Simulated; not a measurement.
BaTiO3, space group R3m, a comparison of functionals at one structure

Computed with the Python package of the program (0.2.0).

At the Python prompt:
```pycon
>>> import warnings
>>> import dft as az
>>> from tabulate import tabulate
>>> CUTOFF_EV = 420
>>> MESH = (4, 4, 4)
>>> WIDTH_EV = 0.02
>>> warnings.simplefilter('ignore', az.DeckWarning)
>>> cell = (
...     az.Lattice.of([2.82736661, 1.63238087, 2.31839349], [-2.82736661, 1.63238087, 2.31839349], [0.0, -3.26476174, 2.31839349])
...     .atom('Ba', [0.0, 0.0, 0.0])
...     .atom('Ti', [0.4845, 0.4845, 0.4845])
...     .atom('O', [0.5086, 0.5086, 0.0175])
...     .atom('O', [0.0175, 0.5086, 0.5086])
...     .atom('O', [0.5086, 0.0175, 0.5086])
... )
>>> cell.resolved().sites[-1]
Site(symbol='O', position=(0.5086, 0.0175, 0.5086), moment=None, axis=None, held=None, saved=None)
>>> calculation = (
...     cell.calculation()
...     .pseudopotentials('paw')
...     .basis(CUTOFF_EV)  # a bare number is in eV
...     .kpoints(mesh=MESH)
...     .occupations(az.OccupationsMethod.FERMI_DIRAC, width=WIDTH_EV)
...     .stress()  # positive in compression
... )
>>> rows = []
>>> for value in ['blyp', 'lda', 'pbesol']:
...     report = calculation.functional(value).run(threads=1).report
...     rows.append((value, report['free_energy_ev'] / len(report['lattice']['sites']), report['n_iterations'], sum(report['stress_gpa'][i][i] for i in range(3)) / 3, report['n_kpoints']))
...
>>> print(tabulate(rows, headers=['functional', 'F/atom (eV)', 'iterations', 'P (GPa)', 'k-points'], floatfmt='.4f', tablefmt='simple'))
functional      F/atom (eV)    iterations    P (GPa)    k-points
------------  -------------  ------------  ---------  ----------
blyp             -2038.1471             6    10.5683          13
lda              -1980.8894             6    -6.0604          13
pbesol           -2005.4952             6    -1.2443          13
```

From lowest to highest: LDA (-6.1 GPa), PBEsol (-1.2 GPa) and BLYP (10.6 GPa). At a fixed cell a lower pressure usually means a smaller equilibrium volume, so LDA prefers the smallest cell and BLYP the largest.

The run is spin-unpolarised. Pressure is positive in compression. The starting cell is as deposited in a crystallographic database; the results hold for this polymorph, which needn't be the stable one. Total energies of different functionals can't be compared; pressures, moments and gaps at this one structure can. It ran for 9.5 s on 1 thread of Arm Neoverse V1 (shared host), peak memory 0.42 GiB.
